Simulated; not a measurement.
**GaGeHS (triplet): relaxing a cheap start**

Where does this start of GaGeHS (triplet) end when it is relaxed?

Method: UKS PBE0/def2-TZVP; program: unnamed code, Gaussian basis.

**1. The system as given**

4 atoms, charge 0, spin multiplicity 3.

Atoms are counted from 1 here; the program's logs count them from 0.

Bond lengths: Ga1–S3 2.487 Å, Ga1–H4 1.930 Å, Ge2–S3 2.192 Å. Angles: S3–Ga1–H4 149.6°, Ga1–S3–Ge2 75.7°.

The start was built by rule and, where that kept it together, relaxed with GFN2-xTB. Sticks and bond lists go by distance. No spin-orbit coupling is included. 

**2. The run**

Input file in.yaml:

```yaml
crystal:
  periodic: [false, false, false]
  atoms:
    - {symbol: Ga, position_ang: [-1.374418, -0.677383, -0.006387]}
    - {symbol: Ge, position_ang: [0.881336, 1.114368, 0.009812]}
    - {symbol: S, position_ang: [1.082042, -1.068835, -0.008440]}
    - {symbol: H, position_ang: [-2.864640, 0.549302, 0.003175]}
basis:
  gaussian: {orbitals: def2-TZVP}
magnetization: {spin_polarized: true, initial_magnetization: 2}
hamiltonian: {xc: pbe0}
relax: {f_tol: 0.004, max_steps: 80}
```

Started as:

```bash
$ dft run in.yaml --threads 1 --pin off --events-out ev --progress --plain --max-ram 2176MiB
```

The program printed:

```text
Functional definition: PBE0
  name "PBE0"
  cite "Adamo & Barone, J. Chem. Phys. 110, 6158 (1999) doi:10.1063/1.478522"
  cite "Perdew, Burke & Ernzerhof, Phys. Rev. Lett. 77, 3865 (1996) doi:10.1103/PhysRevLett.77.3865"
  parent pbe
  parameter a = 0.25
  parameter kappa = 0.804
  parameter beta = 0.06672455060314922
  exchange = (1 - a)*pbe_x(kappa = kappa, mu = beta*pi^2/3) + a*exact_x
  correlation = pbe_c(beta = beta)
970 factors; integrals over basis functions are off by at most 2.9e-4 eV
mean field evaluation 1: about -119727.2768 eV, gradient 2.1e1 eV
mean field evaluation 2: about -119721.4597 eV, gradient 3.9e1 eV
mean field evaluation 4: about -119729.3032 eV, gradient 2.1e0 eV
mean field evaluation 8: about -119729.3659 eV, gradient 1.8e-1 eV
mean field evaluation 16: about -119729.3662 eV, gradient 8.5e-4 eV
mean field -119729.36618143 eV, -4399.9730516882 hartree, gradient 1.4e-5 eV, S^2 2.019166; 1 other end points of the search recorded, 0 dependent functions left out
the calculation of the forces begins
reference -119729.36620625 eV, -4399.9730526003 hartree; 41, 39 occupied and 98, 100 virtual orbitals, 970 factors
relax step   1: F+E_penalty+E_count = -119729.36618143 eV  Δ(F+E_penalty+E_count) = +0.000e0 eV  max|allowed force component| = 8.939e-1 eV/Å  Δτ_max = 0.0000 Å  (49 SCF iters, accepted)
these checks for a lower state are left out or cut short: starts, cluster_reference, orbital_swaps, neighbouring_geometries, increment
970 factors; integrals over basis functions are off by at most 3.2e-4 eV
mean field evaluation 32: about -119729.5289 eV, gradient 7.1e-3 eV
mean field -119729.52890767 eV, -4399.9790317674 hartree, gradient 1.3e-5 eV, S^2 2.012341; 0 other end points of the search recorded, 0 dependent functions left out
the calculation of the forces begins
reference -119729.52893280 eV, -4399.9790326910 hartree; 41, 39 occupied and 98, 100 virtual orbitals, 970 factors
relax step   2: F+E_penalty+E_count = -119729.52890767 eV  Δ(F+E_penalty+E_count) = -1.627e-1 eV  max|allowed force component| = 4.537e-1 eV/Å  Δτ_max = 0.1952 Å  (49 SCF iters, accepted)
these checks for a lower state are left out or cut short: starts, cluster_reference, orbital_swaps, neighbouring_geometries, increment
970 factors; integrals over basis functions are off by at most 2.7e-4 eV
mean field -119729.57109557 eV, -4399.9805821442 hartree, gradient 1.2e-5 eV, S^2 2.013162; 0 other end points of the search recorded, 0 dependent functions left out
the calculation of the forces begins
reference -119729.57112066 eV, -4399.9805830661 hartree; 41, 39 occupied and 98, 100 virtual orbitals, 970 factors
relax step   3: F+E_penalty+E_count = -119729.57109557 eV  Δ(F+E_penalty+E_count) = -4.219e-2 eV  max|allowed force component| = 2.304e-1 eV/Å  Δτ_max = 0.0582 Å  (45 SCF iters, accepted)
these checks for a lower state are left out or cut short: starts, cluster_reference, orbital_swaps, neighbouring_geometries, increment
970 factors; integrals over basis functions are off by at most 2.8e-4 eV
mean field -119729.57785831 eV, -4399.9808306700 hartree, gradient 1.3e-5 eV, S^2 2.013129; 0 other end points of the search recorded, 0 dependent functions left out
the calculation of the forces begins
reference -119729.57788339 eV, -4399.9808315920 hartree; 41, 39 occupied and 98, 100 virtual orbitals, 970 factors
relax step   4: F+E_penalty+E_count = -119729.57785831 eV  Δ(F+E_penalty+E_count) = -6.763e-3 eV  max|allowed force component| = 1.078e-1 eV/Å  Δτ_max = 0.0248 Å  (46 SCF iters, accepted)
these checks for a lower state are left out or cut short: starts, cluster_reference, orbital_swaps, neighbouring_geometries, increment
970 factors; integrals over basis functions are off by at most 2.9e-4 eV
mean field -119729.58245511 eV, -4399.9809995996 hartree, gradient 1.9e-5 eV, S^2 2.013052; 0 other end points of the search recorded, 0 dependent functions left out
the calculation of the forces begins
reference -119729.58248023 eV, -4399.9810005228 hartree; 41, 39 occupied and 98, 100 virtual orbitals, 970 factors
relax step   5: F+E_penalty+E_count = -119729.58245511 eV  Δ(F+E_penalty+E_count) = -4.597e-3 eV  max|allowed force component| = 6.945e-2 eV/Å  Δτ_max = 0.0413 Å  (45 SCF iters, accepted)
these checks for a lower state are left out or cut short: starts, cluster_reference, orbital_swaps, neighbouring_geometries, increment
970 factors; integrals over basis functions are off by at most 2.9e-4 eV
mean field evaluation 64: about -119729.5375 eV, gradient 3.8e-1 eV
mean field -119729.58276569 eV, -4399.9810110132 hartree, gradient 1.3e-5 eV, S^2 2.013025; 0 other end points of the search recorded, 0 dependent functions left out
the calculation of the forces begins
reference -119729.58279084 eV, -4399.9810119375 hartree; 41, 39 occupied and 98, 100 virtual orbitals, 970 factors
relax step   6: F+E_penalty+E_count = -119729.58276569 eV  Δ(F+E_penalty+E_count) = -3.106e-4 eV  max|allowed force component| = 2.728e-2 eV/Å  Δτ_max = 0.0131 Å  (38 SCF iters, accepted)
these checks for a lower state are left out or cut short: starts, cluster_reference, orbital_swaps, neighbouring_geometries, increment
970 factors; integrals over basis functions are off by at most 2.9e-4 eV
mean field -119729.58281818 eV, -4399.9810129421 hartree, gradient 2.0e-5 eV, S^2 2.013030; 0 other end points of the search recorded, 0 dependent functions left out
the calculation of the forces begins
reference -119729.58284333 eV, -4399.9810138662 hartree; 41, 39 occupied and 98, 100 virtual orbitals, 970 factors
relax step   7: F+E_penalty+E_count = -119729.58281818 eV  Δ(F+E_penalty+E_count) = -5.249e-5 eV  max|allowed force component| = 2.057e-3 eV/Å  Δτ_max = 0.0033 Å  (38 SCF iters, accepted)
970 factors; integrals over basis functions are off by at most 2.9e-4 eV
mean field evaluation 96: about -119729.5828 eV, gradient 1.9e-4 eV
mean field -119729.58281818 eV, -4399.9810129421 hartree, gradient 2.0e-5 eV, S^2 2.013030; 4 other end points of the search recorded, 0 dependent functions left out
the calculation of the forces begins
reference -119729.58284333 eV, -4399.9810138662 hartree; 41, 39 occupied and 98, 100 virtual orbitals, 970 factors
Total energy: -119729.58284333 eV, -4399.9810138662 hartree
Atom 0 at    -1.419716    -0.496787    -0.004892 Å, force    -0.000712    -0.000387    -0.000004 eV/Å
Atom 1 at     0.791309     1.031225     0.009068 Å, force     0.000150     0.002057     0.000017 eV/Å
Atom 2 at     1.131388    -1.080950    -0.008517 Å, force     0.001186    -0.002016    -0.000016 eV/Å
Atom 3 at    -2.778661     0.463964     0.002501 Å, force    -0.000624     0.000345     0.000003 eV/Å
Dipole moment:    -0.138200     0.201582     0.001625 e Å
```

Run time: 98 s. Hardware: 1 thread of Intel Xeon Platinum 8488C, shared host; peak memory 0.46 GiB.

Energy and force along the way:

```csv
step,energy from step 1 (eV),largest force component (eV/Å)
1,0.0000,0.8939
2,-0.1627,0.4537
3,-0.2049,0.2304
4,-0.2117,0.1078
5,-0.2163,0.0694
6,-0.2166,0.0273
7,-0.2166,0.0021
```

Bonds that changed most:

```csv
bond,before (Å),after (Å),change (Å)
Ga1–H4,1.930,1.664,-0.266
Ga1–Ge2,2.881,2.688,-0.193
Ga1–S3,2.487,2.617,+0.130
Ge2–S3,2.192,2.139,-0.053
```

Mulliken charges at the end point, from the report:

```csv
atom,value (e)
Ga1,0.26
Ge2,0.12
S3,-0.31
H4,-0.07
```

At the end: Bond lengths: Ga1–Ge2 2.688 Å, Ga1–S3 2.617 Å, Ga1–H4 1.664 Å, Ge2–S3 2.139 Å. Angles: Ge2–Ga1–S3 47.5°, Ge2–Ga1–H4 110.1°, S3–Ga1–H4 157.6°, Ga1–Ge2–S3 64.5°, Ga1–S3–Ge2 68.0°.

**3. What came out**

```
                  quantity            value
                     steps                7
             energy gained         0.217 eV
shift from the start (rms)          0.129 Å
              total energy  -119729.5828 eV
             dipole moment           1.17 D
                      ⟨S²⟩            2.013
```

**Reading.** By distance, Ga1–Ge2 formed. Ga1–H4 went from 1.930 to 1.664 Å. No vibrations were run, so this is a stationary point, not a proven minimum, and this spin need not be the ground state's.
